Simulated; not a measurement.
# YCu2S2 (P-3m1): convergence with smearing width

Aim: find how far smearing width must go before the results for YCu2S2 settle, at PBE. This setting moves, with any that are tied to it; all else stays.

Program: an electronic-structure code. These are calculated values, not measurements. Logs are shortened: lines on timing, memory, paths and dates and some standing lists are left out, and cuts for length are marked.

## 1. Starting point

The structure is trigonal, space group P-3m1 (No. 164). The conventional cell has a = 3.927 Å, b = 3.927 Å, c = 6.414 Å, α = 90.00°, β = 90.00°, γ = 120.00°. Y (site symmetry -3m) is surrounded by 6 S at 2.84 Å and 6 Cu at 3.15 Å. Around Cu (site symmetry 3m) lie 4 S at 2.32 to 2.51 Å. S (site symmetry 3m) has 4 Cu at 2.32 to 2.51 Å as nearest neighbours.

The cell comes from a database or a generator and needn't be the stable form of this composition.

## 2. With smearing width 0.3 eV

input.yaml reads:

```yaml
crystal:
  lattice:
    - [3.9274043162, 0.0, 0.0]
    - [-1.9637021581, 3.4012319087, 0.0]
    - [0.0, 0.0, 6.414112]
  atoms:
    - { symbol: "Y", position: [0.0, 0.0, 0.0] }
    - { symbol: Cu, position: [0.3333333333, 0.6666666667, 0.341639] }
    - { symbol: Cu, position: [0.6666666667, 0.3333333333, 0.658361] }
    - { symbol: S, position: [0.3333333333, 0.6666666667, 0.732606] }
    - { symbol: S, position: [0.6666666667, 0.3333333333, 0.267394] }
hamiltonian:
  xc: pbe
  pseudopotentials: { kind: paw }
kpoints:
  mp_grid: { grid: [7, 7, 4] }
scf:
  occupations: { method: methfessel_paxton, width: 0.3 }
output:
  forces: true
  stress: true
  eigenvalues: true
```

Potentials or basis: built-in PAW.

On the command line:

```bash
> dft run input.yaml --threads 2 --pin off --max-ram 5632MiB --backend cpu --events-out ev --progress --plain --runs-dir out
```

Log:

```text
Warning: RAYON_NUM_THREADS=2 ignored (pool sized by the plan → 2); use --threads N
Engine: dft, aarch64-unknown-linux-gnu
Pseudopotentials: kind: paw
Pseudopotential: Y, paw, valence charge 11, recommended cutoff 420 eV (normal), Y.paw
Pseudopotential: Cu, paw, valence charge 19, recommended cutoff 420 eV (normal), Cu.paw
Pseudopotential: S, paw, valence charge 6, recommended cutoff 420 eV (normal), S.paw
Functional definition: PBE
  parameter kappa = 0.804
  parameter beta = 0.06672455060314922
  exchange = pbe_x(kappa = kappa, mu = beta*pi^2/3)
  correlation = pbe_c(beta = beta)
Crystal: 5 atoms, lattice volume = 85.680 Å³
Basis set: ecut = 420 eV, 1713 PW (Γ), exchange–correlation on 54×54×90 points (8 copies of the dense FFT grid, shifted against one another)
Bands: 37, of which v1, the nominal top of the filled ones, is band 31 counted from 1 (30 counted from 0)
Symmetry: 12 space group operations
Space group: P-3m1 (ITA 164), of the structure as read, at distance tolerance 4.4e-5 Å
k-points: 28 of 196
Non-local potential: Y, projectors of the file, l = 0: 3, l = 1: 2, l = 2: 2, l = 3: 1
Non-local potential: Cu, projectors of the file, l = 0: 3, l = 1: 2, l = 2: 3, l = 3: 1
Non-local potential: S, projectors of the file, l = 0: 2, l = 1: 2, l = 2: 2
[... 19 lines left out ...]
Stability not checked: this state was not tested for a lower state beside it, because cold or Methfessel-Paxton smearing, or corrected tetrahedra, fill the levels in a way that the test cannot read (fill_not_monotonic; see scf.lower_state_search)
Free energy (F): -18907.214629 eV
Harris-Foulkes:  -18907.214629 eV  (|F-HF|=7.46e-10)
Internal energy: -18907.210839 eV  (E = F + TS)
E sigma→0 (E₀):  -18907.213681 eV
Entropy (-TS):   -0.003790 eV (-0.758 meV/atom)
Fermi energy:    12.989748 eV
--- Per-component energies (eV) ---
  E_band       = -947.484426
  E_kinetic    = 1124.353914
  E_local      = -11683.934997  (includes V_loc(G=0)·N_el)
  E_nonlocal   = 901.433967
  E_hartree    = 5154.138066
  E_xc         = -547.681411
  E_vxc        = -606.713185  (∫ρ·V_xc dr)
  E_paw        = -7364.902461  (= ΣΔE_a)
  E_vpaw       = -990.896895  (= ΣTr[D̂ρ^β])
  E_aug_tail   = 0.000585  (compensation charges beyond the density's cutoff)
  E_ewald      = -6490.618502
  E_smearing   = -0.003790  (= −TS)
  E_closure    = 0.000000  (closes the sum)
  Σ components = -18907.214629   (vs F -18907.214629, Δ=0.00e0)
--- Forces (eV/Å), atoms counted from 1 ---
  atom   1  Y      0.00000000     0.00000000     0.00000000
  atom   2  Cu    -0.00000000     0.00000000    -0.08815274
  atom   3  Cu    -0.00000000     0.00000000     0.08815274
  atom   4  S     -0.00000000    -0.00000000     0.02481698
  atom   5  S      0.00000000     0.00000000    -0.02481698
  max |Σ_I F_I| component: 4.63e-18 eV/Å
--- Stress (GPa, compression-positive) ---
        0.396854      -0.000000       0.000000
       -0.000000       0.396854       0.000000
        0.000000       0.000000       0.174187
  P = ⅓ Tr σ = 0.3226 GPa (3.226 kbar)
--- Band table (eV; the first three rows and the last of 28) ---
  k-point 0: bands = ["-100.5295", "-100.5290", "-57.9355", "-57.9355", "-57.9333", "-57.9333", "-57.9151", "-57.9113", "-30.6949", "-10.8400", "-10.6484", "-10.6484", "-2.8372", "-1.8036", "5.4130", "6.6985", "6.6985", "7.0040", "7.0040", "7.7759", "8.8333", "8.8333", "9.1018", "9.4187", "9.4187", "10.7353", "10.7353", "11.1485", "11.5578", "11.5578", "12.5269", "13.1812", "13.3426", "13.6790", "13.6790", "14.7929", "14.7929"]
  k-point 1: bands = ["-100.5295", "-100.5290", "-57.9355", "-57.9355", "-57.9333", "-57.9333", "-57.9151", "-57.9113", "-30.6949", "-10.8413", "-10.6484", "-10.6484", "-2.7045", "-1.9730", "5.7002", "6.6911", "6.6911", "7.0109", "7.0109", "7.3613", "8.8950", "8.8950", "9.1917", "9.3537", "9.3537", "10.7839", "10.7839", "10.9052", "11.3946", "11.3946", "12.7598", "13.2748", "13.7389", "13.7389", "13.8639", "15.0316", "15.0316"]
  k-point 2: bands = ["-100.5294", "-100.5290", "-57.9355", "-57.9355", "-57.9333", "-57.9333", "-57.9151", "-57.9113", "-30.6949", "-10.8426", "-10.6484", "-10.6484", "-2.4136", "-2.2996", "6.2615", "6.6837", "6.6837", "6.6878", "7.0181", "7.0181", "8.9758", "8.9758", "9.2705", "9.2705", "9.2846", "10.7699", "10.8607", "10.8607", "11.2183", "11.2183", "12.5853", "13.6686", "13.7375", "13.7375", "14.6458", "15.4626", "15.4626"]
  k-point 27: bands = ["-100.5292", "-100.5292", "-57.9360", "-57.9350", "-57.9345", "-57.9331", "-57.9134", "-57.9127", "-30.6781", "-10.8487", "-10.7820", "-10.7574", "-1.8847", "-1.7240", "5.4903", "5.5285", "6.5523", "6.7252", "7.1731", "7.1940", "8.7669", "8.8531", "9.0404", "9.1465", "9.2546", "9.4493", "9.5549", "10.0662", "10.1338", "10.4604", "13.3242", "13.7729", "15.1880", "15.5364", "16.3628", "16.5316", "16.7214"]
```

Run time: 2.5 s. Hardware: 2 threads of Arm Neoverse V2, shared host; peak memory 0.4 GiB.

Results:

* Free energy: -18907.2146 eV
* Pressure: 0.3 GPa
* Largest force: 0.088 eV/Å
* Band gap on the k mesh: none (metal or under the smearing width)

## 3. With smearing width 0.2 eV

input.yaml, as its differences from that of step 2:

```diff
@@ -17,3 +17,3 @@
 scf:
-  occupations: { method: methfessel_paxton, width: 0.3 }
+  occupations: { method: methfessel_paxton, width: 0.2 }
 output:
```

Potentials or basis: built-in PAW.

On the command line:

```bash
> dft run input.yaml --threads 2 --pin off --max-ram 5632MiB --backend cpu --events-out ev --progress --plain --runs-dir out
```

Wall time 2.5 s (2 threads of Arm Neoverse V2, shared host); peak memory 0.4 GiB.

Results:

```
Free energy            : -18907.2146 eV
Pressure               : 0.3 GPa
Largest force          : 0.093 eV/Å
Band gap on the k mesh : none (metal or under the smearing width)
```

## 4. With smearing width 0.15 eV

input.yaml, as its differences from that of step 3:

```diff
@@ -17,3 +17,3 @@
 scf:
-  occupations: { method: methfessel_paxton, width: 0.2 }
+  occupations: { method: methfessel_paxton, width: 0.15 }
 output:
```

On the command line:

```bash
> dft run input.yaml --threads 2 --pin off --max-ram 5632MiB --backend cpu --events-out ev --progress --plain --runs-dir out
```

It took 2.5 s on 2 threads of Arm Neoverse V2, shared host; peak memory 0.4 GiB.

What came out:

```yaml
Free_energy: -18907.2150 eV
Pressure: 0.2 GPa
Largest_force: 0.091 eV/Å
Band_gap_on_the_k_mesh: none (metal or under the smearing width)
```

## 5. With smearing width 0.1 eV

input.yaml, as its differences from that of step 4:

```diff
@@ -17,3 +17,3 @@
 scf:
-  occupations: { method: methfessel_paxton, width: 0.15 }
+  occupations: { method: methfessel_paxton, width: 0.1 }
 output:
```

On the command line:

```bash
> dft run input.yaml --threads 2 --pin off --max-ram 5632MiB --backend cpu --events-out ev --progress --plain --runs-dir out
```

It took 2.6 s on 2 threads of Arm Neoverse V2, shared host; peak memory 0.39 GiB.

What came out:

```
Free energy            : -18907.2147 eV
Pressure               : 0.2 GPa
Largest force          : 0.092 eV/Å
Band gap on the k mesh : none (metal or under the smearing width)
```

## 6. With smearing width 0.05 eV

input.yaml, as its differences from that of step 5:

```diff
@@ -17,3 +17,3 @@
 scf:
-  occupations: { method: methfessel_paxton, width: 0.1 }
+  occupations: { method: methfessel_paxton, width: 0.05 }
 output:
```

Potentials or basis: built-in PAW.

On the command line:

```bash
> dft run input.yaml --threads 2 --pin off --max-ram 5632MiB --backend cpu --events-out ev --progress --plain --runs-dir out
```

Wall time 2.7 s (2 threads of Arm Neoverse V2, shared host); peak memory 0.4 GiB.

The run converged. Its results:

```
Free energy            : -18907.2136 eV
Pressure               : 0.2 GPa
Largest force          : 0.093 eV/Å
Band gap on the k mesh : none (metal or under the smearing width)
```

## 7. With smearing width 0.025 eV

input.yaml, as its differences from that of step 6:

```diff
@@ -17,3 +17,3 @@
 scf:
-  occupations: { method: methfessel_paxton, width: 0.05 }
+  occupations: { method: methfessel_paxton, width: 0.025 }
 output:
```

On the command line:

```bash
> dft run input.yaml --threads 2 --pin off --max-ram 5632MiB --backend cpu --events-out ev --progress --plain --runs-dir out
```

It took 2.9 s on 2 threads of Arm Neoverse V2, shared host; peak memory 0.4 GiB.

Results (log left out):

* Free energy: -18907.2131 eV
* Pressure: 0.2 GPa
* Largest force: 0.095 eV/Å
* Band gap on the k mesh: none (metal or under the smearing width)

## 8. With smearing width 0.01 eV

input.yaml, as its differences from that of step 7:

```diff
@@ -17,3 +17,3 @@
 scf:
-  occupations: { method: methfessel_paxton, width: 0.025 }
+  occupations: { method: methfessel_paxton, width: 0.01 }
 output:
```

On the command line:

```bash
> dft run input.yaml --threads 2 --pin off --max-ram 5632MiB --backend cpu --events-out ev --progress --plain --runs-dir out
```

It took 2.7 s on 2 threads of Arm Neoverse V2, shared host; peak memory 0.39 GiB.

Results (log left out):

| Quantity | Value |
| --- | --- |
| Free energy | -18907.2130 eV |
| Pressure | 0.2 GPa |
| Largest force | 0.097 eV/Å |
| Band gap on the k mesh | none (metal or under the smearing width) |

## 9. With smearing width 0.005 eV

input.yaml, as its differences from that of step 8:

```diff
@@ -17,3 +17,3 @@
 scf:
-  occupations: { method: methfessel_paxton, width: 0.01 }
+  occupations: { method: methfessel_paxton, width: 0.005 }
 output:
```

Potentials or basis: built-in PAW.

On the command line:

```bash
> dft run input.yaml --threads 2 --pin off --max-ram 5632MiB --backend cpu --events-out ev --progress --plain --runs-dir out
```

It took 2.9 s on 2 threads of Arm Neoverse V2, shared host; peak memory 0.4 GiB.

Results (log left out):

- Free energy: -18907.2130 eV
- Pressure: 0.2 GPa
- Largest force: 0.097 eV/Å
- Band gap on the k mesh: none (metal or under the smearing width)

## 10. Summary

| smearing width | energy less the tightest run, at zero smearing (meV/atom) | pressure (GPa) | largest force (eV/Å) | SCF cycles | CPU time (s) | peak memory (GiB) |
| --- | --- | --- | --- | --- | --- | --- |
| 0.3 eV | -0.13 | 0.32 | 0.088 | 8 | 4.9 | 0.4 |
| 0.2 eV | -0.41 | 0.26 | 0.093 | 8 | 4.8 | 0.4 |
| 0.15 eV | -0.41 | 0.22 | 0.091 | 8 | 4.9 | 0.4 |
| 0.1 eV | -0.26 | 0.20 | 0.092 | 8 | 5.1 | 0.39 |
| 0.05 eV | -0.06 | 0.18 | 0.093 | 9 | 5.2 | 0.4 |
| 0.025 eV | 0.00 | 0.17 | 0.095 | 9 | 5.6 | 0.4 |
| 0.01 eV | 0.00 | 0.16 | 0.097 | 9 | 5.2 | 0.39 |
| 0.005 eV | 0.00 | 0.16 | 0.097 | 10 | 5.6 | 0.4 |

Against the tightest run, the energy stays within 1 meV/atom from 0.3 eV on; the pressure stays within 0.1 GPa from 0.2 eV on; the largest force stays within 0.005 eV/Å from 0.05 eV on. Narrower smearing needs a denser k mesh, so at a fixed mesh the narrowest width isn't the most accurate. The tightest run that finished is the yardstick and may itself not be fully converged.

Caveats: the run has no spin polarisation.
